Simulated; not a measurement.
# C₆H₃ClSi: reading failed and doubtful runs

Aim: try 4 inputs for C₆H₃ClSi as typed, read how each ends, and find what has to change.

Computed with an electronic-structure code, Gaussian basis. Level: the settings change from run to run.

## Step 1: The geometry

The geometry comes from an earlier relaxation with PBE0-D4 in a triple-zeta def2 set; it is a stationary point, not always the lowest conformer.

SMILES `C#C[Si](Cl)(C#C)C#C`, 11 atoms, charge 0, spin multiplicity 1.

Atoms are counted from 1 here; the program's logs count them from 0.

Bond lengths: C1–C2 1.205 Å, C1–H9 1.066 Å, C2–Si3 1.810 Å, Si3–Cl4 2.041 Å, Si3–C5 1.810 Å, Si3–C7 1.810 Å, C5–C6 1.205 Å, C6–H10 1.066 Å, C7–C8 1.205 Å, C8–H11 1.066 Å. Angles: C2–C1–H9 179.9°, C1–C2–Si3 179.9°, C2–Si3–Cl4 109.0°, C2–Si3–C5 110.0°, C2–Si3–C7 110.0°, Cl4–Si3–C5 109.0°, Cl4–Si3–C7 109.0°, C5–Si3–C7 110.0°, Si3–C5–C6 179.9°, C5–C6–H10 179.9°, Si3–C7–C8 179.9°, C7–C8–H11 179.9°.

## Step 2: Try 1

File in.yaml:

```yaml
crystal:
  periodic: [true, true, true]
  atoms:
    - {symbol: C, position_ang: [-0.482940, -0.044940, 2.854016]}
    - {symbol: C, position_ang: [-0.542042, 0.000374, 1.629081]}
    - {symbol: Si, position_ang: [-0.580928, 0.139815, -0.139735]}
    - {symbol: Cl, position_ang: [-2.418106, 0.593172, -0.798097]}
    - {symbol: C, position_ang: [0.558265, 1.393305, -0.752787]}
    - {symbol: C, position_ang: [1.336129, 2.243143, -1.157896]}
    - {symbol: C, position_ang: [-0.050991, -1.445216, -0.898288]}
    - {symbol: C, position_ang: [0.246434, -2.551213, -1.356323]}
    - {symbol: H, position_ang: [-0.469378, -0.100461, 3.896263]}
    - {symbol: H, position_ang: [1.985568, 2.992534, -1.494971]}
    - {symbol: H, position_ang: [0.480722, -3.446155, -1.781296]}
basis:
  gaussian: {orbitals: cc-pVTZ-DK, fitting: {mean_field: cc-pVTZ-jkfit}}
hamiltonian: {xc: {name: B97M-V}}
```

On the command line:

```bash
$ dft run in.yaml --threads 4 --pin off --events-out ev --progress --plain --max-ram 11315MiB
```

Log:

```text
Error: YAML parse error: error: line 2 column 3: crystal: missing field `lattice` (a structure is typed as `lattice` and `atoms`, a molecule's as `atoms` in Å alone, or read from a run's directory, `checkpoint`)
 --> <input>:2:3
  |
1 | crystal:
2 |   periodic: [true, true, true]
  |   ^ crystal: missing field `lattice` (a structure is typed as `lattice` and `atoms`, a molecule's as `atoms` in Å alone, or read from a run's directory, `checkpoint`)
3 |   atoms:
4 |     - {symbol: C, position_ang: [-0.482940, -0.044940, 2.854016]}
  |
```

Wall time 0.05 s (4 threads of Arm Neoverse V1, shared host).

What is wrong: Refused before any calculation. The molecule is marked periodic without a cell. Its coordinates are also moved off the relaxed structure (shortest distance 1.02 Å, against 1.07 Å), and have to be restored too. To mend it, set periodic to false, or give a lattice.

## Step 3: Try 2

File in.yaml:

```yaml
crystal:
  periodic: [false, false, false]
  atoms:
    - {symbol: C, position_ang: [-0.445049, 0.123323, 2.886987]}
    - {symbol: C, position_ang: [-0.414200, 0.114407, 1.735676]}
    - {symbol: Si, position_ang: [-0.642299, 0.148287, -0.111736]}
    - {symbol: Cl, position_ang: [-2.410483, 0.497671, -0.733989]}
    - {symbol: C, position_ang: [0.533725, 1.304170, -0.706216]}
    - {symbol: C, position_ang: [1.200955, 2.344829, -1.017197]}
    - {symbol: C, position_ang: [-0.063348, -1.478836, -0.881201]}
    - {symbol: C, position_ang: [0.250658, -2.607811, -1.261780]}
    - {symbol: H, position_ang: [-0.412634, -0.018235, 4.005052]}
    - {symbol: H, position_ang: [2.157451, 3.054382, -1.525450]}
    - {symbol: H, position_ang: [0.524097, -3.449171, -1.741744]}
basis:
  gaussian: {orbitals: def2-TZVP}
total_charge: -2
hamiltonian: {xc: {name: rPW86-PBE}, dispersion: d4}
output: {forces: true}
```

Same command.

Log:

```text
Functional definition: rPW86-PBE
  name "rPW86-PBE"
  cite "Murray, Lee & Langreth, J. Chem. Theory Comput. 5, 2754 (2009) doi:10.1021/ct900365q"
  cite "Perdew, Burke & Ernzerhof, Phys. Rev. Lett. 77, 3865 (1996) doi:10.1103/PhysRevLett.77.3865"
  parent pbe
  exchange = rpw86_x
  correlation = pbe_c
1720 factors; their error is unknown
mean field evaluation 1: about -26673.4652 eV, gradient 9.1e1 eV
mean field evaluation 2: about -26371.6737 eV, gradient 2.7e2 eV
mean field evaluation 4: about -26663.1421 eV, gradient 9.3e1 eV
mean field evaluation 8: about -26696.6686 eV, gradient 8.2e0 eV
mean field evaluation 16: about -26696.9763 eV, gradient 8.9e-2 eV
mean field evaluation 32: about -26696.9485 eV, gradient 1.1e-4 eV
mean field evaluation 64: about -26696.0158 eV, gradient 4.4e0 eV
mean field -26696.94850897 eV, -981.0947618629 hartree, gradient 2.9e-5 eV, S^2 0.000000; 6 other end points of the search recorded, 0 dependent functions left out
the calculation of the forces begins
reference -26696.94864806 eV, -981.0947669745 hartree; 36, 36 occupied and 242, 242 virtual orbitals, 1720 factors
Total energy: -26697.42202536 eV, -981.1121632695 hartree
Atom 0 at    -0.445049     0.123323     2.886987 Å, force    -0.809378    -0.163917    12.262120 eV/Å
Atom 1 at    -0.414200     0.114407     1.735676 Å, force     0.468034    -0.593888   -10.872693 eV/Å
Atom 2 at    -0.642299     0.148287    -0.111736 Å, force     6.613754    -2.218949     2.215594 eV/Å
Atom 3 at    -2.410483     0.497671    -0.733989 Å, force    -6.176437     1.055449    -2.132513 eV/Å
Atom 4 at     0.533725     1.304170    -0.706216 Å, force     1.729380     1.114908    -0.135624 eV/Å
Atom 5 at     1.200955     2.344829    -1.017197 Å, force     0.235275     2.478696    -1.462002 eV/Å
Atom 6 at    -0.063348    -1.478836    -0.881201 Å, force    -1.468910     1.765322     1.509929 eV/Å
Atom 7 at     0.250658    -2.607811    -1.261780 Å, force    -0.309403     0.993355     0.343461 eV/Å
Atom 8 at    -0.412634    -0.018235     4.005052 Å, force     0.220338     0.309357    -1.898548 eV/Å
Atom 9 at     2.157451     3.054382    -1.525450 Å, force    -1.370217    -2.345909     1.320871 eV/Å
Atom 10 at     0.524097    -3.449171    -1.741744 Å, force     0.867563    -2.394424    -1.150594 eV/Å
Dipole moment:    -1.339284    -0.573348     0.181936 e Å
```

Wall time 15 s (4 threads of Arm Neoverse V1, shared host).

Diagnosis: It ended without an error, which proves nothing about the input. The charge is far from anything that the molecule holds. Its coordinates are also moved off the relaxed structure (shortest distance 1.01 Å, against 1.07 Å), and have to be restored too. It asks for charge -2; the species has 0. Its energy belongs to another ion. Fix: type the charge that the molecule really has.

## Step 4: Try 3

File in.yaml:

```yaml
crystal:
  periodic: [false, false, false]
  atoms:
    - {symbol: C, position_ang: [-0.503187, -0.015503, 2.831273]}
    - {symbol: C, position_ang: [-0.525589, 0.042944, 1.627936]}
    - {symbol: Si, position_ang: [-0.555175, 0.129741, -0.179588]}
    - {symbol: Cl, position_ang: [-2.448450, 0.584921, -0.790694]}
    - {symbol: C, position_ang: [0.574695, 1.421147, -0.755101]}
    - {symbol: C, position_ang: [1.328661, 2.280059, -1.136873]}
    - {symbol: C, position_ang: [-0.078610, -1.468213, -0.883135]}
    - {symbol: C, position_ang: [0.240660, -2.532126, -1.350147]}
    - {symbol: H, position_ang: [-0.484633, -0.066940, 3.896121]}
    - {symbol: H, position_ang: [1.994825, 3.040733, -1.475231]}
    - {symbol: H, position_ang: [0.522005, -3.473662, -1.763961]}
basis:
  gaussian: {orbitals: STO-3G}
total_charge: -2
hamiltonian: {xc: {name: BHLYP}}
output: {forces: true}
```

Same command.

Log:

```text
Functional definition: BHLYP
  name "BHLYP"
  cite "Becke, J. Chem. Phys. 98, 1372 (1993) doi:10.1063/1.464304"
  cite "Becke, Phys. Rev. A 38, 3098 (1988) doi:10.1103/PhysRevA.38.3098"
  cite "Lee, Yang & Parr, Phys. Rev. B 37, 785 (1988) doi:10.1103/PhysRevB.37.785"
  parameter a = 0.5
  exchange = (1 - a)*b88_x + a*exact_x
  correlation = lyp_c
642 factors; integrals over basis functions are off by at most 4.6e-5 eV
mean field evaluation 1: about -26338.5401 eV, gradient 3.6e1 eV
mean field evaluation 2: about -26334.6066 eV, gradient 5.4e1 eV
mean field evaluation 4: about -26342.7932 eV, gradient 1.8e0 eV
mean field evaluation 8: about -26342.7331 eV, gradient 6.7e-2 eV
mean field evaluation 16: about -26342.7331 eV, gradient 2.9e-5 eV
mean field -26342.73311069 eV, -968.0775860719 hartree, gradient 2.8e-5 eV, S^2 0.000000; 0 other end points of the search recorded, 0 dependent functions left out
the calculation of the forces begins
reference -26342.73328390 eV, -968.0775924376 hartree; 36, 36 occupied and 15, 15 virtual orbitals, 642 factors
Total energy: -26342.73328390 eV, -968.0775924376 hartree
Atom 0 at    -0.503187    -0.015503     2.831273 Å, force     0.124223    -0.129300     2.282198 eV/Å
Atom 1 at    -0.525589     0.042944     1.627936 Å, force    -0.287812     0.229172    -3.702879 eV/Å
Atom 2 at    -0.555175     0.129741    -0.179588 Å, force    10.555389    -2.537674     3.407172 eV/Å
Atom 3 at    -2.448450     0.584921    -0.790694 Å, force    -8.800297     2.115696    -2.840262 eV/Å
Atom 4 at     0.574695     1.421147    -0.755101 Å, force    -2.496776    -2.538780     1.081632 eV/Å
Atom 5 at     1.328661     2.280059    -1.136873 Å, force     1.495784     1.589749    -0.689073 eV/Å
Atom 6 at    -0.078610    -1.468213    -0.883135 Å, force    -1.184712     3.263992     1.338719 eV/Å
Atom 7 at     0.240660    -2.532126    -1.350147 Å, force     0.681065    -2.013811    -0.848817 eV/Å
Atom 8 at    -0.484633    -0.066940     3.896121 Å, force     0.046463     0.000556    -0.248687 eV/Å
Atom 9 at     1.994825     3.040733    -1.475231 Å, force    -0.114565    -0.201775     0.100589 eV/Å
Atom 10 at     0.522005    -3.473662    -1.763961 Å, force    -0.018762     0.222174     0.119408 eV/Å
Dipole moment:    -0.106712     0.025664    -0.034577 e Å
```

Wall time 0.9 s (4 threads of Arm Neoverse V1, shared host).

What is wrong: It ended without an error, which proves nothing about the input. The charge is far from anything that the molecule holds. It asks for charge -2; the species has 0. Its energy belongs to another ion. Fix: type the charge that the molecule really has.

## Step 5: Try 4

File in.yaml:

```yaml
crystal:
  periodic: [false, false, false]
  atoms:
    - {symbol: C, position_ang: [-0.503187, -0.015503, 2.831273]}
    - {symbol: C, position_ang: [-0.525589, 0.042944, 1.627936]}
    - {symbol: Si, position_ang: [-0.555175, 0.129741, -0.179588]}
    - {symbol: Cl, position_ang: [-2.448450, 0.584921, -0.790694]}
    - {symbol: C, position_ang: [0.574695, 1.421147, -0.755101]}
    - {symbol: C, position_ang: [1.328661, 2.280059, -1.136873]}
    - {symbol: C, position_ang: [-0.078610, -1.468213, -0.883135]}
    - {symbol: C, position_ang: [0.240660, -2.532126, -1.350147]}
    - {symbol: H, position_ang: [-0.484633, -0.066940, 3.896121]}
    - {symbol: H, position_ang: [1.994825, 3.040733, -1.475231]}
    - {symbol: H, position_ang: [0.522005, -3.473662, -1.763961]}
basis:
  gaussian: {orbitals: def2-SVP}
hamiltonian: {xc: {name: PBE}}
correlation: {method: rpa}
md: {timestep: 2 fs, n_steps: 20, ensemble: nvt_nose_hoover, temperature: 700, initial_velocities: maxwell_boltzmann, seed: 983}
```

Same command.

Log:

```text
Error: forces are implemented only for Hartree–Fock and Kohn–Sham states of molecules, for MP2, coupled cluster and FCI on these and for active spaces without a correction or with SC-NEVPT2: ask for no forces
```

It took 0.05 s on 4 threads of Arm Neoverse V1, shared host.

**Diagnosis.** The program refused the input. The last message tells what the program can't do with this input.

## Step 6: How the tries ended

| try | level | ended | cause | time |
| --- | --- | --- | --- | --- |
| 1 | B97M-V/cc-pVTZ-DK | refused | the molecule is marked periodic without a cell | 0.05 s |
| 2 | rPW86-PBE/def2-TZVP | converged | the charge is far from anything that the molecule holds | 15 s |
| 3 | BHLYP/STO-3G | converged | the charge is far from anything that the molecule holds | 0.9 s |
| 4 | RPA/def2-SVP | refused | see the message | 0.05 s |

2 refused, 2 converged. A refusal costs next to no computing time. The dangerous case is the input that converges on a wrong geometry, charge, spin, basis or grid: often only a look at the input shows it.

A small anion of this charge may not be bound in the gas phase; the finite basis can hold electrons that would leave.
